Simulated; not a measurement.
# Si7Sn: the cost of one run

Computed with an electronic-structure code (DFT r2SCAN, scalar-relativistic, plane waves, PAW, unless a step's input says otherwise).

1 further run of the same task is left out (set aside as unsound or not needed). Runs told in other sessions of the task aren't counted.

### Step 1. The structure to begin with

Symmetry: P-43m, No. 215, cubic system. The conventional cell has a = 5.468 Å, b = 5.468 Å, c = 5.468 Å, α = 90.00°, β = 90.00°, γ = 90.00°. Si (site symmetry 3m) has 3 Si at 2.36 Å and 1 Ge at 2.39 Å in its first shell of neighbours. Si (site symmetry -42m) has 4 Si at 2.36 Å in its first shell of neighbours. Ge (site symmetry -43m) is surrounded by 4 Si at 2.39 Å.

As a file:

```
CELL_PARAMETERS angstrom
5.46797 0.00000 0.00000
0.00000 5.46797 0.00000
0.00000 0.00000 5.46797
ATOMIC_POSITIONS crystal
Si 0.25243 0.25243 0.25243
Si 0.00000 0.50000 0.50000
Si 0.50000 0.50000 0.00000
Si 0.50000 0.00000 0.50000
Si 0.74757 0.25243 0.74757
Si 0.74757 0.74757 0.25243
Si 0.25243 0.74757 0.74757
Ge 0.00000 0.00000 0.00000
```

It goes back to an entry of the Materials Project, which need not be the stable form.

This cell was relaxed beforehand with the same method: volume 20.44 Å³/atom, gap on the mesh 0.59 eV.

### Step 2. The substitution Ge → Sn

The start of Si7Sn: fractional positions of relaxed Si7Ge, cell scaled by 1.014, a guess from tabulated radii.

### Step 3. Probe: one point at the start (Si7Sn)

Input file input.yaml:

```yaml
crystal:
  lattice:
    - [5.5436021195, 0.0, 0.0]
    - [0.0, 5.5436021195, 0.0]
    - [0.0, 0.0, 5.5436021195]
  atoms:
    - { symbol: Si, position: [0.2524307582, 0.2524307582, 0.2524307582] }
    - { symbol: Si, position: [0.0, 0.5, 0.5] }
    - { symbol: Si, position: [0.5, 0.5, 0.0] }
    - { symbol: Si, position: [0.5, 0.0, 0.5] }
    - { symbol: Si, position: [0.7475692418, 0.2524307582, 0.7475692418] }
    - { symbol: Si, position: [0.7475692418, 0.7475692418, 0.2524307582] }
    - { symbol: Si, position: [0.2524307582, 0.7475692418, 0.7475692418] }
    - { symbol: Sn, position: [0.0, 0.0, 0.0] }
basis:
  ecutwfc: 500
kpoints:
  mp_grid: { grid: [4, 4, 4] }
hamiltonian:
  xc: r2scan
scf:
  occupations: { method: gaussian, width: 0.1 }
output:
  forces: true
  stress: true
  eigenvalues: true
```

On the command line:

```sh
$ dft run input.yaml --threads 2 --pin off --max-ram 5120MiB --backend cpu --events-out ev --progress --plain --runs-dir out
```

What time and memory should one allow on 2 threads of Intel Xeon at 2.50GHz (Skylake/Cascade Lake), shared host?

About 11 s, with a peak of 0.76 GiB.
